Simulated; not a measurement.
**SiO2: a frozen normal mode**

The task, for SiO2: freeze in mode 6 at growing amplitude.

Method: DFT r2SCAN, scalar-relativistic, plane waves, PAW.

1 further run of the same task is left out (set aside as unsound or not needed). Runs told in other sessions of the task aren't counted.

## (1) The structure to begin with

Symmetry: I-42d, No. 122, tetragonal system. Conventional cell: a = 4.946 Å, b = 4.946 Å, c = 7.313 Å, α = 90.00°, β = 90.00°, γ = 90.00°. Si (site symmetry -4) has 4 O at 1.61 Å in its first shell of neighbours. O (site symmetry 2) has 2 Si at 1.61 Å in its first shell of neighbours.

As a file:

```cif
data_structure
_symmetry_space_group_name_H-M 'P 1'
_symmetry_Int_Tables_number 1
_cell_length_a 5.0599
_cell_length_b 5.0599
_cell_length_c 5.0599
_cell_angle_alpha 121.478
_cell_angle_beta 121.478
_cell_angle_gamma 87.459
_cell_volume 89.46
loop_
_atom_site_label
_atom_site_type_symbol
_atom_site_fract_x
_atom_site_fract_y
_atom_site_fract_z
_atom_site_occupancy
Si1 Si 0.00000 0.00000 0.00000 1
Si2 Si 0.75000 0.25000 0.50000 1
O1 O 0.97317 0.62500 0.84817 1
O2 O 0.37500 0.22317 0.34817 1
O3 O 0.77683 0.12500 0.15183 1
O4 O 0.87500 0.02683 0.65183 1
```

This cell was relaxed beforehand with the same method: volume 14.91 Å³/atom, gap on the mesh 6.56 eV.

## (2) Zero of energy

The reference gives a free energy of -3560.1586 eV, pressure 0.00 GPa, largest force 0.001 eV/Å and gap on the mesh 6.56 eV. It was computed beforehand with the settings of the runs below.

## (3) The scan: a frozen normal mode

Mode 6 of the phonon run on this cell, counted from the lowest, is frozen in: each atom moves by x times its row below, so x is the largest displacement.

```
atom      ux      uy     uz
 Si1   0.000   0.000  0.000
 Si2   0.000   0.000  0.000
  O3   0.000  -1.000  0.000
  O4  -1.000   0.000  0.000
  O5   0.000   1.000  0.000
  O6   1.000   0.000  0.000
```

## (4) x = -0.300 Å

input.yaml

```yaml
crystal:
  lattice:
    - [-2.4732446257, 2.4732446257, 3.6563572071]
    - [2.4732446257, -2.4732446257, 3.6563572071]
    - [2.4732446257, 2.4732446257, -3.6563572071]
  atoms:
    - { symbol: Si, position: [0.0, 0.0, 0.0] }
    - { symbol: Si, position: [0.75, 0.25, 0.5] }
    - { symbol: O, position: [1.033815555, 0.625, 0.908815555] }
    - { symbol: O, position: [0.375, 0.283815555, 0.408815555] }
    - { symbol: O, position: [0.716184445, 0.125, 0.091184445] }
    - { symbol: O, position: [0.875, -0.033815555, 0.591184445] }
basis:
  ecutwfc: 500
kpoints:
  mp_grid: { grid: [6, 6, 6] }
hamiltonian:
  xc: r2scan
scf:
  occupations: { method: gaussian, width: 0.05 }
output:
  forces: true
  stress: true
  eigenvalues: true
```

Started as:

```bash
> dft run input.yaml --threads 2 --pin off --max-ram 5120MiB --backend cpu --events-out ev --progress --plain --runs-dir out
```

The program printed, cut to the lines that bear on the results:

```text
Warning: RAYON_NUM_THREADS=2 ignored (pool sized by the plan → 2); use --threads N
[...]
Pseudopotentials: kind: paw
Pseudopotential: Si, paw, valence charge 4, recommended cutoff 500 eV (meta_gga), Si.paw
Pseudopotential: O, paw, valence charge 6, recommended cutoff 500 eV (meta_gga), O.paw
Functional definition: r2SCAN
[...]
Crystal: 6 atoms, lattice volume = 89.463 Å³
Basis set: ecut = 500 eV, 2261 PW (Γ), exchange–correlation on 160×160×160 points (64 copies of the dense FFT grid, shifted against one another)
Bands: 22, of which v1, the nominal top of the filled ones, is band 16 counted from 1 (15 counted from 0)
Symmetry: 8 space group operations
Space group: I-42d (ITA 122), of the structure as read, at distance tolerance 4.5e-5 Å
k-points: 30 of 216 (time reversal used)
[...]
SCF iter   1: F=—  HF=-3558.532302 eV  |F-HF|=—  |Δ(HF+E_count)|=         —  Δρ=7.72e-3  dr2=6.29e-2  dr2_τ=3.42e-1  ethr=1.77e-3  ⟨swp⟩=6.2  Hψ=3785  notcnv=0
[...]
SCF iter   6: F=-3558.640235 eV  HF=-3558.640235 eV  |F-HF|=3.03e-8  |Δ(HF+E_count)|=   1.19e-6  Δρ=1.26e-5  dr2=9.39e-8  dr2_τ=4.01e-9  ethr=3.13e-10  ⟨swp⟩=8.7  Hψ=3477  notcnv=0
[...]
SCF converged after 6 iterations
Free energy (F): -3558.640235 eV
[...]
E sigma→0 (E₀):  -3558.640235 eV
Fermi energy:    3.023443 eV
[...]
--- Forces (eV/Å), atoms counted from 1 ---
  atom   1  Si     0.00000000    -0.00000000     0.00000000
  atom   2  Si     0.00000000     0.00000000     0.00000000
  atom   3  O     -0.00000000    -2.69417655    -0.00000000
  atom   4  O     -2.69417655     0.00000000     0.00000000
  atom   5  O     -0.00000000     2.69417655    -0.00000000
  atom   6  O      2.69417655    -0.00000000     0.00000000
[...]
--- Stress (GPa, compression-positive) ---
      -25.584332       0.000000       0.000000
        0.000000     -25.584332       0.000000
       -0.000000       0.000000     -18.643342
  P = ⅓ Tr σ = -23.2707 GPa (-232.707 kbar)
--- Band table (eV; the first three rows and the last of 30) ---
  k-point 0: bands = ["-18.9045", "-17.2552", "-17.2552", "-17.0195", "-7.4804", "-4.4418", "-4.4418", "-3.7834", "-2.0949", "-1.4024", "-0.9536", "-0.6368", "-0.6368", "-0.4649", "0.0681", "0.0681", "5.8004", "8.8410", "11.7166", "11.7166", "12.1332"]
[...]
```

It took 5.7 s on 2 threads of Arm Neoverse V2, shared host; peak memory 0.57 GiB.

## (5) x = 0.225 Å

input.yaml

```yaml
crystal:
  lattice:
    - [-2.4732446257, 2.4732446257, 3.6563572071]
    - [2.4732446257, -2.4732446257, 3.6563572071]
    - [2.4732446257, 2.4732446257, -3.6563572071]
  atoms:
    - { symbol: Si, position: [0.0, 0.0, 0.0] }
    - { symbol: Si, position: [0.75, 0.25, 0.5] }
    - { symbol: O, position: [0.9276796729, 0.625, 0.8026796729] }
    - { symbol: O, position: [0.375, 0.1776796729, 0.3026796729] }
    - { symbol: O, position: [0.8223203271, 0.125, 0.1973203271] }
    - { symbol: O, position: [0.875, 0.0723203271, 0.6973203271] }
basis:
  ecutwfc: 500
kpoints:
  mp_grid: { grid: [6, 6, 6] }
hamiltonian:
  xc: r2scan
scf:
  occupations: { method: gaussian, width: 0.05 }
output:
  forces: true
  stress: true
  eigenvalues: true
```

Started as:

```bash
> dft run input.yaml --threads 2 --pin off --max-ram 5120MiB --backend cpu --events-out ev --progress --plain --runs-dir out
```

The program printed, cut to the lines that bear on the results:

```text
Warning: RAYON_NUM_THREADS=2 ignored (pool sized by the plan → 2); use --threads N
[...]
Pseudopotentials: kind: paw
Pseudopotential: Si, paw, valence charge 4, recommended cutoff 500 eV (meta_gga), Si.paw
Pseudopotential: O, paw, valence charge 6, recommended cutoff 500 eV (meta_gga), O.paw
Functional definition: r2SCAN
[...]
Crystal: 6 atoms, lattice volume = 89.463 Å³
Basis set: ecut = 500 eV, 2261 PW (Γ), exchange–correlation on 160×160×160 points (64 copies of the dense FFT grid, shifted against one another)
Bands: 22, of which v1, the nominal top of the filled ones, is band 16 counted from 1 (15 counted from 0)
Symmetry: 8 space group operations
Space group: I-42d (ITA 122), of the structure as read, at distance tolerance 4.5e-5 Å
k-points: 30 of 216 (time reversal used)
[...]
SCF iter   1: F=—  HF=-3559.503165 eV  |F-HF|=—  |Δ(HF+E_count)|=         —  Δρ=6.29e-3  dr2=3.23e-2  dr2_τ=6.60e-1  ethr=1.77e-3  ⟨swp⟩=7.5  Hψ=4107  notcnv=0  defer=4
[...]
SCF iter   7: F=-3559.698329 eV  HF=-3559.698329 eV  |F-HF|=5.96e-10  |Δ(HF+E_count)|=   2.52e-8  Δρ=2.51e-6  dr2=3.35e-9  dr2_τ=3.82e-10  ethr=3.13e-10  ⟨swp⟩=8.7  Hψ=2939  notcnv=0
[...]
SCF converged after 7 iterations
Free energy (F): -3559.698329 eV
[...]
E sigma→0 (E₀):  -3559.698329 eV
Fermi energy:    3.821419 eV
[...]
--- Forces (eV/Å), atoms counted from 1 ---
  atom   1  Si     0.00000000    -0.00000000     0.00000000
  atom   2  Si     0.00000000     0.00000000    -0.00000000
  atom   3  O      0.00000000     0.77078809     0.00000000
  atom   4  O      0.77078809     0.00000000    -0.00000000
  atom   5  O     -0.00000000    -0.77078809    -0.00000000
  atom   6  O     -0.77078809    -0.00000000     0.00000000
[...]
--- Stress (GPa, compression-positive) ---
       17.077177       0.000000       0.000000
       -0.000000      17.077177       0.000000
        0.000000      -0.000000      15.517481
  P = ⅓ Tr σ = 16.5573 GPa (165.573 kbar)
--- Band table (eV; the first three rows and the last of 30) ---
[... band rows left out ...]
[...]
```

Run time: 6 s. Hardware: 2 threads of Arm Neoverse V2, shared host; peak memory 0.57 GiB.

## (6) Point x = -0.150 Å

input.yaml

```yaml
crystal:
  lattice:
    - [-2.4732446257, 2.4732446257, 3.6563572071]
    - [2.4732446257, -2.4732446257, 3.6563572071]
    - [2.4732446257, 2.4732446257, -3.6563572071]
  atoms:
    - { symbol: Si, position: [0.0, 0.0, 0.0] }
    - { symbol: Si, position: [0.75, 0.25, 0.5] }
    - { symbol: O, position: [1.0034910172, 0.625, 0.8784910172] }
    - { symbol: O, position: [0.375, 0.2534910172, 0.3784910172] }
    - { symbol: O, position: [0.7465089828, 0.125, 0.1215089828] }
    - { symbol: O, position: [0.875, -0.0034910172, 0.6215089828] }
basis:
  ecutwfc: 500
kpoints:
  mp_grid: { grid: [6, 6, 6] }
hamiltonian:
  xc: r2scan
scf:
  occupations: { method: gaussian, width: 0.05 }
output:
  forces: true
  stress: true
  eigenvalues: true
  write_density: true
  write_potential: true
  elf: true
  volumetric_format: npy
```

Started as:

```bash
> dft run input.yaml --threads 2 --pin off --max-ram 5120MiB --backend cpu --events-out ev --progress --plain --runs-dir out
```

The program printed, cut to the lines that bear on the results:

```text
[...]
SCF converged after 6 iterations
Free energy (F): -3559.811416 eV
[...]
E sigma→0 (E₀):  -3559.811416 eV
Fermi energy:    3.340010 eV
[...]
--- Forces (eV/Å), atoms counted from 1 ---
  atom   1  Si     0.00000000    -0.00000000     0.00000000
  atom   2  Si     0.00000000     0.00000000     0.00000000
  atom   3  O     -0.00000000    -1.22423796     0.00000000
  atom   4  O     -1.22423796     0.00000000     0.00000000
  atom   5  O     -0.00000000     1.22423796    -0.00000000
  atom   6  O      1.22423796     0.00000000    -0.00000000
[...]
--- Stress (GPa, compression-positive) ---
      -13.147129       0.000000       0.000000
        0.000000     -13.147129       0.000000
        0.000000       0.000000     -10.440733
  P = ⅓ Tr σ = -12.2450 GPa (-122.450 kbar)
--- Band table (eV; the first three rows and the last of 30) ---
  k-point 0: bands = ["-19.4172", "-17.5663", "-17.5663", "-17.4110", "-8.2598", "-4.8814", "-4.8814", "-4.4033", "-2.1850", "-1.3879", "-0.9853", "-0.9853", "-0.8761", "-0.8754", "0.1914", "0.1914", "6.4883", "9.4857", "11.9699", "12.4217", "12.4217", "12.5219"]
[...]
```

It took 7.4 s on 2 threads of Arm Neoverse V2, shared host; peak memory 0.57 GiB.

The maps below are laid out on this run's own conventional cell (a, b, c = 4.946, 4.946, 7.313 Å).

Density in a lattice plane of the grid's cell (edges 4.95 and 7.31 Å, at 0.000 of the third edge), which holds Si.

Ten even steps from '0' (0.00 e/Å³) to '9' (1.46 e/Å³):
```
0245531000135542
1358974212479853
1247985212589742
0013554202455310
0001122000221100
0000011101110000
0000011111110000
0000001111100000
0000000000000000
0000000000000000
0000000000000000
0000000000000000
0000000000000000
0000000000000000
0000000000000000
0000000000000000
1110000000000011
1111000000000111
0111000000000111
0022110000011220
```
Columns run along the first of these edges and rows up along the second, over one cell in 16 and 20 even steps from the bottom left corner. Atoms in the plane (fractional): Si at (0.00, 0.00), Si at (0.50, 0.75).

ELF in the same plane.

Values, 12 rows by 8 columns:
```
0.12 0.79 0.78 0.66 0.12 0.66 0.78 0.79
0.12 0.65 0.78 0.79 0.12 0.78 0.78 0.65
0.03 0.25 0.41 0.23 0.43 0.23 0.41 0.25
0.00 0.02 0.09 0.25 0.12 0.25 0.09 0.02
0.00 0.02 0.15 0.22 0.12 0.22 0.15 0.02
0.00 0.00 0.02 0.04 0.03 0.04 0.02 0.00
0.00 0.00 0.00 0.00 0.00 0.00 0.00 0.00
0.00 0.00 0.00 0.00 0.00 0.00 0.00 0.00
0.03 0.05 0.02 0.00 0.00 0.00 0.02 0.05
0.12 0.22 0.15 0.02 0.00 0.02 0.15 0.22
0.12 0.25 0.08 0.02 0.00 0.02 0.08 0.25
0.55 0.21 0.41 0.24 0.03 0.25 0.41 0.21
```
Columns run along the first of these edges and rows up along the second, over one cell in 8 and 12 even steps from the bottom left corner. Atoms in the plane (fractional): Si at (0.00, 0.00), Si at (0.50, 0.75).

Both are smooth fields of the valence electrons: close to the nuclei they are not physical.

Maxima of ELF outside the ion cores: 0.87 beside O, off the lines to its neighbours, 0.6 Å from O; 0.86 on the O–Si line, 0.7 Å from O.

## (7) Point x = 0.075 Å

input.yaml

```yaml
crystal:
  lattice:
    - [-2.4732446257, 2.4732446257, 3.6563572071]
    - [2.4732446257, -2.4732446257, 3.6563572071]
    - [2.4732446257, 2.4732446257, -3.6563572071]
  atoms:
    - { symbol: Si, position: [0.0, 0.0, 0.0] }
    - { symbol: Si, position: [0.75, 0.25, 0.5] }
    - { symbol: O, position: [0.9580042106, 0.625, 0.8330042106] }
    - { symbol: O, position: [0.375, 0.2080042106, 0.3330042106] }
    - { symbol: O, position: [0.7919957894, 0.125, 0.1669957894] }
    - { symbol: O, position: [0.875, 0.0419957894, 0.6669957894] }
basis:
  ecutwfc: 500
kpoints:
  mp_grid: { grid: [6, 6, 6] }
hamiltonian:
  xc: r2scan
scf:
  occupations: { method: gaussian, width: 0.05 }
output:
  forces: true
  stress: true
  eigenvalues: true
```

Started as:

```bash
> dft run input.yaml --threads 2 --pin off --max-ram 5120MiB --backend cpu --events-out ev --progress --plain --runs-dir out
```

The program printed, cut to the lines that bear on the results:

```text
Warning: RAYON_NUM_THREADS=2 ignored (pool sized by the plan → 2); use --threads N
[...]
Pseudopotentials: kind: paw
Pseudopotential: Si, paw, valence charge 4, recommended cutoff 500 eV (meta_gga), Si.paw
Pseudopotential: O, paw, valence charge 6, recommended cutoff 500 eV (meta_gga), O.paw
Functional definition: r2SCAN
[...]
Crystal: 6 atoms, lattice volume = 89.463 Å³
Basis set: ecut = 500 eV, 2261 PW (Γ), exchange–correlation on 160×160×160 points (64 copies of the dense FFT grid, shifted against one another)
Bands: 22, of which v1, the nominal top of the filled ones, is band 16 counted from 1 (15 counted from 0)
Symmetry: 8 space group operations
Space group: I-42d (ITA 122), of the structure as read, at distance tolerance 4.5e-5 Å
k-points: 30 of 216 (time reversal used)
[...]
SCF iter   1: F=—  HF=-3559.913617 eV  |F-HF|=—  |Δ(HF+E_count)|=         —  Δρ=6.84e-3  dr2=4.02e-2  dr2_τ=5.80e-1  ethr=1.77e-3  ⟨swp⟩=7.0  Hψ=4049  notcnv=0  defer=3
[...]
SCF iter   7: F=-3560.091373 eV  HF=-3560.091373 eV  |F-HF|=5.18e-11  |Δ(HF+E_count)|=   2.95e-8  Δρ=1.01e-6  dr2=4.86e-10  dr2_τ=9.91e-11  ethr=3.13e-10  ⟨swp⟩=8.1  Hψ=2820  notcnv=0
[...]
SCF converged after 7 iterations
Free energy (F): -3560.091373 eV
[...]
E sigma→0 (E₀):  -3560.091373 eV
Fermi energy:    3.719480 eV
[...]
--- Forces (eV/Å), atoms counted from 1 ---
  atom   1  Si     0.00000000    -0.00000000     0.00000000
  atom   2  Si     0.00000000     0.00000000     0.00000000
  atom   3  O     -0.00000000     0.42336088     0.00000000
  atom   4  O      0.42336088     0.00000000     0.00000000
  atom   5  O      0.00000000    -0.42336088     0.00000000
  atom   6  O     -0.42336088     0.00000000     0.00000000
[...]
--- Stress (GPa, compression-positive) ---
        6.287436       0.000000      -0.000000
        0.000000       6.287436       0.000000
        0.000000       0.000000       5.501719
  P = ⅓ Tr σ = 6.0255 GPa (60.255 kbar)
--- Band table (eV; the first three rows and the last of 30) ---
[... band rows left out ...]
[...]
```

Run time: 6 s. Hardware: 2 threads of Arm Neoverse V2, shared host; peak memory 0.57 GiB.

[end of part 1 of 2]
